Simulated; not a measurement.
# MgPd (Pm-3m): the equilibrium volume

Aim: the volume at which the pressure of MgPd (Pm-3m) vanishes.

Method: DFT PBE, scalar-relativistic, plane waves, PAW.

**1. Starting point**

It takes space group Pm-3m (No. 221, cubic). Conventional cell: a = 3.170 Å, b = 3.170 Å, c = 3.170 Å, α = 90.00°, β = 90.00°, γ = 90.00°. Mg (site symmetry m-3m) is surrounded by 8 Pd at 2.75 Å. Pd (site symmetry m-3m) has 8 Mg at 2.75 Å as nearest neighbours.

Coordinates:

```cif
data_structure
_symmetry_space_group_name_H-M 'P 1'
_symmetry_Int_Tables_number 1
_cell_length_a 3.1705
_cell_length_b 3.1705
_cell_length_c 3.1705
_cell_angle_alpha 90.000
_cell_angle_beta 90.000
_cell_angle_gamma 90.000
_cell_volume 31.87
loop_
_atom_site_label
_atom_site_type_symbol
_atom_site_fract_x
_atom_site_fract_y
_atom_site_fract_z
_atom_site_occupancy
Mg1 Mg 0.00000 0.00000 0.00000 1
Pd1 Pd 0.50000 0.50000 0.50000 1
```

**2. At the starting volume**

Input file input.yaml:

```yaml
crystal:
  lattice:
    - [3.170498416, 0.0, 0.0]
    - [0.0, 3.170498416, 0.0]
    - [0.0, 0.0, 3.170498416]
  atoms:
    - { symbol: Mg, position: [0.0, 0.0, 0.0] }
    - { symbol: Pd, position: [0.5, 0.5, 0.5] }
basis:
  ecutwfc: 420
  ecutrho_ratio: 4
kpoints:
  mp_grid: { grid: [10, 10, 10] }
hamiltonian:
  xc: pbe
scf:
  occupations: { method: gaussian, width: 0.05 }
output:
  forces: true
  stress: true
  eigenvalues: true
```

Started as:

```bash
> dft run input.yaml --threads 8 --pin off --max-ram 15360MiB --backend cpu --events-out ev --progress --plain --runs-dir out
```

Standard output, shortened:

```text
Warning: RAYON_NUM_THREADS=8 ignored (pool sized by the plan → 8); use --threads N
[...]
Pseudopotentials: kind: paw
Pseudopotential: Mg, paw, valence charge 10, recommended cutoff 420 eV (normal), Mg.paw
Pseudopotential: Pd, paw, valence charge 18, recommended cutoff 420 eV (normal), Pd.paw
Functional definition: PBE
[...]
Crystal: 2 atoms, lattice volume = 31.870 Å³
Basis set: ecut = 420 eV, 619 PW (Γ), exchange–correlation on 48×48×48 points (8 copies of the dense FFT grid, shifted against one another)
Bands: 18, of which v1, the nominal top of the filled ones, is band 14 counted from 1 (13 counted from 0)
Symmetry: 48 space group operations
Space group: Pm-3m (ITA 221), of the structure as read, at distance tolerance 3.2e-5 Å
k-points: 56 of 1000
[...]
SCF iter   1: F=—  HF=-8898.095477 eV  |F-HF|=—  |Δ(HF+E_count)|=         —  Δρ=1.46e-3  dr2=2.20e-4  ethr=1.77e-3  ⟨swp⟩=5.3  Hψ=4793  notcnv=0
[...]
SCF iter   6: F=-8898.095927 eV  HF=-8898.095927 eV  |F-HF|=1.89e-10  |Δ(HF+E_count)|=   4.00e-9  Δρ=1.25e-6  dr2=3.07e-10  ethr=8.43e-11  ⟨swp⟩=2.4  Hψ=3250  notcnv=0
[...]
SCF converged after 6 iterations
Free energy (F): -8898.095927 eV
[...]
E sigma→0 (E₀):  -8898.095046 eV
Entropy (-TS):   -0.001762 eV (-0.881 meV/atom)
Fermi energy:    13.495605 eV
[...]
--- Forces (eV/Å), atoms counted from 1 ---
  atom   1  Mg    -0.00000000    -0.00000000     0.00000000
  atom   2  Pd     0.00000000    -0.00000000     0.00000000
[...]
--- Stress (GPa, compression-positive) ---
        1.548930       0.000000       0.000000
        0.000000       1.548930       0.000000
        0.000000       0.000000       1.548930
  P = ⅓ Tr σ = 1.5489 GPa (15.489 kbar)
--- Band table (eV; the first three rows and the last of 56) ---
  k-point 0: bands = ["-70.8778", "-61.5525", "-36.6019", "-36.6019", "-36.6019", "-28.2988", "-28.2988", "-28.2988", "5.9494", "9.5385", "9.5385", "11.4811", "11.4811", "11.4811", "20.5245", "20.5245", "20.5245", "23.2707"]
[...]
```

Run time: 0.39 s. Hardware: 8 threads of AMD EPYC 7R43 (Zen 3), shared host; peak memory 0.38 GiB.

In short: volume 15.935 Å³/atom, pressure 1.55 GPa, no gap.

**3. Stepping to 16.100 Å³/atom**

input.yaml: that of step 2 with these lines changed.

```diff
@@ -2,5 +2,5 @@
   lattice:
-    - [3.170498416, 0.0, 0.0]
-    - [0.0, 3.170498416, 0.0]
-    - [0.0, 0.0, 3.170498416]
+    - [3.1813741309, 0.0, 0.0]
+    - [0.0, 3.1813741309, 0.0]
+    - [0.0, 0.0, 3.1813741309]
   atoms:
```

Started as:

```bash
> dft run input.yaml --threads 8 --pin off --max-ram 15360MiB --backend cpu --events-out ev --progress --plain --runs-dir out
```

Standard output, shortened:

```text
Warning: RAYON_NUM_THREADS=8 ignored (pool sized by the plan → 8); use --threads N
[...]
Pseudopotentials: kind: paw
Pseudopotential: Mg, paw, valence charge 10, recommended cutoff 420 eV (normal), Mg.paw
Pseudopotential: Pd, paw, valence charge 18, recommended cutoff 420 eV (normal), Pd.paw
Functional definition: PBE
[...]
Crystal: 2 atoms, lattice volume = 32.199 Å³
Basis set: ecut = 420 eV, 619 PW (Γ), exchange–correlation on 48×48×48 points (8 copies of the dense FFT grid, shifted against one another)
Bands: 18, of which v1, the nominal top of the filled ones, is band 14 counted from 1 (13 counted from 0)
Symmetry: 48 space group operations
Space group: Pm-3m (ITA 221), of the structure as read, at distance tolerance 3.2e-5 Å
k-points: 56 of 1000
[...]
SCF iter   1: F=—  HF=-8898.097558 eV  |F-HF|=—  |Δ(HF+E_count)|=         —  Δρ=1.43e-3  dr2=2.01e-4  ethr=1.77e-3  ⟨swp⟩=5.3  Hψ=4750  notcnv=0
[...]
SCF iter   6: F=-8898.098057 eV  HF=-8898.098057 eV  |F-HF|=8.37e-11  |Δ(HF+E_count)|=   2.44e-9  Δρ=9.97e-7  dr2=1.70e-10  ethr=5.36e-11  ⟨swp⟩=2.4  Hψ=3227  notcnv=0
[...]
SCF converged after 6 iterations
Free energy (F): -8898.098057 eV
[...]
E sigma→0 (E₀):  -8898.097183 eV
Entropy (-TS):   -0.001749 eV (-0.874 meV/atom)
Fermi energy:    13.318395 eV
[...]
--- Forces (eV/Å), atoms counted from 1 ---
  atom   1  Mg    -0.00000000     0.00000000     0.00000000
  atom   2  Pd     0.00000000    -0.00000000    -0.00000000
[...]
--- Stress (GPa, compression-positive) ---
        0.528882       0.000000       0.000000
        0.000000       0.528882       0.000000
        0.000000       0.000000       0.528882
  P = ⅓ Tr σ = 0.5289 GPa (5.289 kbar)
--- Band table (eV; the first three rows and the last of 56) ---
  k-point 0: bands = ["-71.0300", "-61.7479", "-36.7545", "-36.7545", "-36.7545", "-28.4944", "-28.4944", "-28.4944", "5.8294", "9.4123", "9.4123", "11.3214", "11.3214", "11.3214", "20.3011", "20.3011", "20.3011", "23.0416"]
[...]
```

It took 0.38 s on 8 threads of AMD EPYC 7R43 (Zen 3), shared host; peak memory 0.39 GiB.

In short: volume 16.100 Å³/atom, pressure 0.53 GPa, a metal on this mesh.

**4. Next volume: 16.189 Å³/atom**

input.yaml: that of step 3 with these lines changed.

```diff
@@ -2,5 +2,5 @@
   lattice:
-    - [3.1813741309, 0.0, 0.0]
-    - [0.0, 3.1813741309, 0.0]
-    - [0.0, 0.0, 3.1813741309]
+    - [3.1872327973, 0.0, 0.0]
+    - [0.0, 3.1872327973, 0.0]
+    - [0.0, 0.0, 3.1872327973]
   atoms:
```

Started as:

```bash
> dft run input.yaml --threads 8 --pin off --max-ram 15360MiB --backend cpu --events-out ev --progress --plain --runs-dir out
```

Standard output, shortened:

```text
Warning: RAYON_NUM_THREADS=8 ignored (pool sized by the plan → 8); use --threads N
[...]
Pseudopotentials: kind: paw
Pseudopotential: Mg, paw, valence charge 10, recommended cutoff 420 eV (normal), Mg.paw
Pseudopotential: Pd, paw, valence charge 18, recommended cutoff 420 eV (normal), Pd.paw
Functional definition: PBE
[...]
Crystal: 2 atoms, lattice volume = 32.377 Å³
Basis set: ecut = 420 eV, 619 PW (Γ), exchange–correlation on 48×48×48 points (8 copies of the dense FFT grid, shifted against one another)
Bands: 18, of which v1, the nominal top of the filled ones, is band 14 counted from 1 (13 counted from 0)
Symmetry: 48 space group operations
Space group: Pm-3m (ITA 221), of the structure as read, at distance tolerance 3.2e-5 Å
k-points: 56 of 1000
[...]
SCF iter   1: F=—  HF=-8898.097933 eV  |F-HF|=—  |Δ(HF+E_count)|=         —  Δρ=1.43e-3  dr2=1.96e-4  ethr=1.77e-3  ⟨swp⟩=5.3  Hψ=4759  notcnv=0
[...]
SCF iter   6: F=-8898.098347 eV  HF=-8898.098347 eV  |F-HF|=6.73e-11  |Δ(HF+E_count)|=   2.09e-9  Δρ=9.30e-7  dr2=1.36e-10  ethr=4.19e-11  ⟨swp⟩=2.4  Hψ=3243  notcnv=0
[...]
SCF converged after 6 iterations
Free energy (F): -8898.098347 eV
[...]
E sigma→0 (E₀):  -8898.097474 eV
Entropy (-TS):   -0.001747 eV (-0.873 meV/atom)
Fermi energy:    13.223958 eV
[...]
--- Forces (eV/Å), atoms counted from 1 ---
  atom   1  Mg    -0.00000000     0.00000000     0.00000000
  atom   2  Pd     0.00000000    -0.00000000     0.00000000
[...]
--- Stress (GPa, compression-positive) ---
        0.001252       0.000000       0.000000
        0.000000       0.001252       0.000000
        0.000000       0.000000       0.001252
  P = ⅓ Tr σ = 0.0013 GPa (0.013 kbar)
--- Band table (eV; the first three rows and the last of 56) ---
  k-point 0: bands = ["-71.1110", "-61.8523", "-36.8357", "-36.8357", "-36.8357", "-28.5990", "-28.5990", "-28.5990", "5.7656", "9.3451", "9.3451", "11.2364", "11.2364", "11.2364", "20.1819", "20.1819", "20.1819", "22.9194"]
[...]
```

It took 0.39 s on 8 threads of AMD EPYC 7R43 (Zen 3), shared host; peak memory 0.38 GiB.

Read off: volume 16.189 Å³/atom, pressure 0.00 GPa, no gap.

**5. The way to zero pressure**

```csv
step,level,mesh,relaxed,volume (Å³/atom),pressure (GPa)
2,PBE,10×10×10,nothing,15.935,1.55
3,PBE,10×10×10,nothing,16.100,0.53
4,PBE,10×10×10,nothing,16.189,0.00
```

How the cell compares, before and after:

| cell as typed | before | after | change |
| --- | --- | --- | --- |
| a (Å) | 3.170 | 3.187 | +0.5 % |
| b (Å) | 3.170 | 3.187 | +0.5 % |
| c (Å) | 3.170 | 3.187 | +0.5 % |
| volume (Å³/atom) | 15.935 | 16.189 | +1.6 % |
| shortest distance (Å) | 2.746 | 2.760 | +0.5 % |
| space group | Pm-3m | Pm-3m | same |

**6. Outcome**

```
         quantity                                                                      value
           volume                                                             16.189 Å³/atom
         pressure                                                                   0.00 GPa
conventional cell  a = 3.187 Å, b = 3.187 Å, c = 3.187 Å, α = 90.00°, β = 90.00°, γ = 90.00°
  gap on the mesh                                                               none (metal)
```

From the first run shown, the volume went from 15.94 to 16.19 Å³/atom (+1.6 %) in 3 runs, where the pressure is zero within 0.01 GPa.
